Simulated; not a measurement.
# CsHg2: one candidate structure, part 2 of 2

Where does CsHg2 go from the start given, structure listed in a database for this formula (Imma, No. 74)?

DFT PBE, scalar-relativistic, plane waves, PAW. The steps go on from the part before.

**4. Relaxation repeated from the new cell**

The input, input.yaml:

```yaml
crystal:
  lattice:
    - [-2.8192897823, 4.5410355948, 4.9203046589]
    - [2.8192897823, -4.5410355948, 4.9203046589]
    - [2.8192897823, 4.5410355948, -4.9203046589]
  atoms:
    - { symbol: Cs, position: [0.3029049247, 0.5529049247, 0.75] }
    - { symbol: Cs, position: [0.6970950753, 0.4470950753, 0.25] }
    - { symbol: Hg, position: [0.8994930447, 0.8296778063, 0.0698152384] }
    - { symbol: Hg, position: [0.1005069553, 0.1703221937, 0.9301847616] }
    - { symbol: Hg, position: [0.2598625678, 0.8296778063, 0.4301847616] }
    - { symbol: Hg, position: [0.7401374322, 0.1703221937, 0.5698152384] }
basis:
  ecutwfc: 420
kpoints:
  mp_grid: { grid: [8, 8, 8] }
hamiltonian:
  xc: pbe
scf:
  occupations: { method: gaussian, width: 0.1 }
output:
  forces: true
  stress: true
  eigenvalues: true
  write_density: true
  write_potential: true
  elf: true
  volumetric_format: npy
relax:
  adjacent_minimum: "off"
  f_tol: 0.01
  max_steps: 80
  cell: { stress_tol: 0.05 }
```

Started as:

```console
> dft run input.yaml --threads 1 --pin off --max-ram 2560MiB --backend cpu --events-out ev --progress --plain --runs-dir out
```

What it wrote (excerpt; [...] marks lines left out):

```text
Warning: RAYON_NUM_THREADS=1 ignored (pool sized by the plan → 1); use --threads N
[...]
Pseudopotentials: kind: paw
Pseudopotential: Cs, paw, valence charge 9, recommended cutoff 420 eV (normal), Cs.paw
Pseudopotential: Hg, paw, valence charge 20, recommended cutoff 420 eV (normal), Hg.paw
Functional definition: PBE
[...]
Crystal: 6 atoms, lattice volume = 251.969 Å³
Basis set: ecut = 420 eV, 4883 PW (Γ), exchange–correlation on 100×100×100 points (8 copies of the dense FFT grid, shifted against one another)
Bands: 59, of which v1, the nominal top of the filled ones, is band 49 counted from 1 (48 counted from 0)
Symmetry: 8 space group operations
Space group: Imma (ITA 74), of the structure as read, at distance tolerance 6.3e-5 Å
k-points: 95 of 512
[...]
SCF iter   1: F=—  HF=-66596.996013 eV  |F-HF|=—  |Δ(HF+E_count)|=         —  Δρ=9.45e-4  dr2=3.78e-3  ethr=1.77e-3  ⟨swp⟩=9.3  Hψ=22531  notcnv=0  defer=1
[...]
        0.000000      -0.000000      -0.004005
  P = ⅓ Tr σ = -0.0187 GPa (-0.187 kbar)
--- Band table (eV; the first three rows and the last of 95) ---
[...]
--- Relaxed structure (1 steps of the walk, 1 accepted, 1 SCFs on fresh bases) ---
  F+E_penalty+E_count = -66597.00122022 eV   max|allowed force component| = 9.743e-4 eV/Å   (the final SCF, on the basis selected at the relaxed cell)
  cell:  # Å, volume = 251.9687 Å³
    - [-2.8192897823, 4.5410355948, 4.9203046589]
    - [2.8192897823, -4.5410355948, 4.9203046589]
    - [2.8192897823, 4.5410355948, -4.9203046589]
  atoms:
    - { symbol: Cs, position: [0.30290492469999997, 0.5529049247, 0.7499999999999999] }
    - { symbol: Cs, position: [0.6970950752999999, 0.44709507529999987, 0.24999999999999992] }
    - { symbol: Hg, position: [0.8994930446999999, 0.829677806275, 0.06981523842499995] }
    - { symbol: Hg, position: [0.10050695529999998, 0.17032219372500007, 0.9301847615749999] }
    - { symbol: Hg, position: [0.25986256784999995, 0.8296778062750001, 0.4301847615750001] }
    - { symbol: Hg, position: [0.74013743215, 0.17032219372500002, 0.569815238425] }
```

Run time: 5.2 min. Hardware: 1 thread of Intel Xeon Platinum 8259CL at 2.50GHz (Skylake/Cascade Lake), shared host; peak memory 1.2 GiB.

The steps of the relaxation:

```csv
step,E - E(step 1) (eV/cell),largest force component (eV/Å),pressure (GPa),volume (Å³)
1,0.0000,0.0010,-0.02,251.97
2,0.0000,0.0010,-0.02,251.97
```

Step 1 is the start. Step 2 repeats the geometry before it on a plane-wave basis chosen anew for that cell, so its energy need not be comparable with the rows above.

Lengths and angles in the start's conventional setting:

|  | before | after | change |
| --- | --- | --- | --- |
| a (Å) | 5.639 | 5.639 | 0.0 % |
| b (Å) | 9.082 | 9.082 | 0.0 % |
| c (Å) | 9.841 | 9.841 | 0.0 % |
| volume (Å³/atom) | 41.99 | 41.99 | 0.0 % |
| shortest distance (Å) | 3.226 | 3.226 | 0.0 % |
| space group (0.01 Å) | Imma | Imma | same |

Forces and stress were held to the start's 8 operations: a distortion of lower symmetry was not tested.

Axes a, b and c in the maps are those of this run's conventional cell (a, b, c = 5.639, 9.082, 9.841 Å).

Density in a lattice plane of the grid's cell (edges 9.08 and 9.84 Å, at 0.000 of the third edge), which holds Cs and Hg.

Ten even steps from '0' (0.01 e/Å³) to '9' (13.26 e/Å³):
```
0000000000000000000000
0220000002200000000000
3993000039930000000000
2883000038820000000000
0110000001100000000000
0000000000000000000000
0000000000000000000000
0000000000000000000000
0000000000000000000000
0000000000000000000000
0000000000000000000000
0000000000000000000000
0000000000000000000000
0000000000000000000000
0000000000001100000011
2000000000028830000388
3000000000039930000399
0000000000002200000022
0000000000000000000000
0000000000000000000000
```
Columns run along the first of these edges and rows up along the second, over one cell in 22 and 20 even steps from the bottom left corner. Atoms in the plane (fractional): Cs at (0.75, 0.55), Cs at (0.25, 0.45), Hg at (0.07, 0.83), Hg at (0.93, 0.17), Hg at (0.43, 0.83), Hg at (0.57, 0.17).

ELF in the same plane.

Ten even steps from ' ' (0.01) to '@' (0.88):
```
::------::....::------::::..            ..::
==++++==--....--==++++==----..        ..----
++####++--::::--++####++==--::..    ..::--==
++****++--::::--++****++==--::        ::--==
========--....--========--::            ::--
--------::....::--------::    --****--    ::
..::..            ..::..    **@@@@@@@@**    
        ..----..          ==@@@@++++@@@@==  
    ..++@@@@@@@@++..      **@@##    ##@@**  
    ++@@@@####@@@@++      ++@@@@####@@@@++  
    **@@##    ##@@**      ..++@@@@@@@@++..  
    ==@@@@++++@@@@==          ..----..      
..    **@@@@@@@@**    ..::..            ..::
--::    --****--    ::--------::....::------
==--::            ::--========--....--======
++==--::        ::--==++****++--::::--++****
++==--::..    ..::--==++####++--::::--++####
==----..        ..----==++++==--....--==++++
::::..            ..::::------::....::------
..........    ..................    ........
```
Columns run along the first of these edges and rows up along the second, over one cell in 22 and 20 even steps from the bottom left corner. Atoms in the plane (fractional): Cs at (0.75, 0.55), Cs at (0.25, 0.45), Hg at (0.07, 0.83), Hg at (0.93, 0.17), Hg at (0.43, 0.83), Hg at (0.57, 0.17).

Both are smooth fields of the valence electrons: close to the nuclei they are not physical.

**5. Results**

What follows sums up all 2 parts. Changes of volume or cell count from the first structure of part 1.

Formation energies count from the elements, computed with the same settings in runs not shown here.

```
                          quantity                                                                      value
               cell (conventional)  a = 5.639 Å, b = 9.082 Å, c = 9.841 Å, α = 90.00°, β = 90.00°, γ = 90.00°
                       space group                                                              Imma (No. 74)
                            volume                                                              41.99 Å³/atom
                   gap on the mesh                                                               none (metal)
formation energy from the elements                                                             -0.282 eV/atom
```

In words: The space group stayed Imma, and from the first guess the volume went from 38.97 to 41.99 Å³/atom. With -0.28 eV/atom it lies under the elements, which doesn't yet make it stable against other compounds of them. Spin-orbit coupling is left out for Hg.
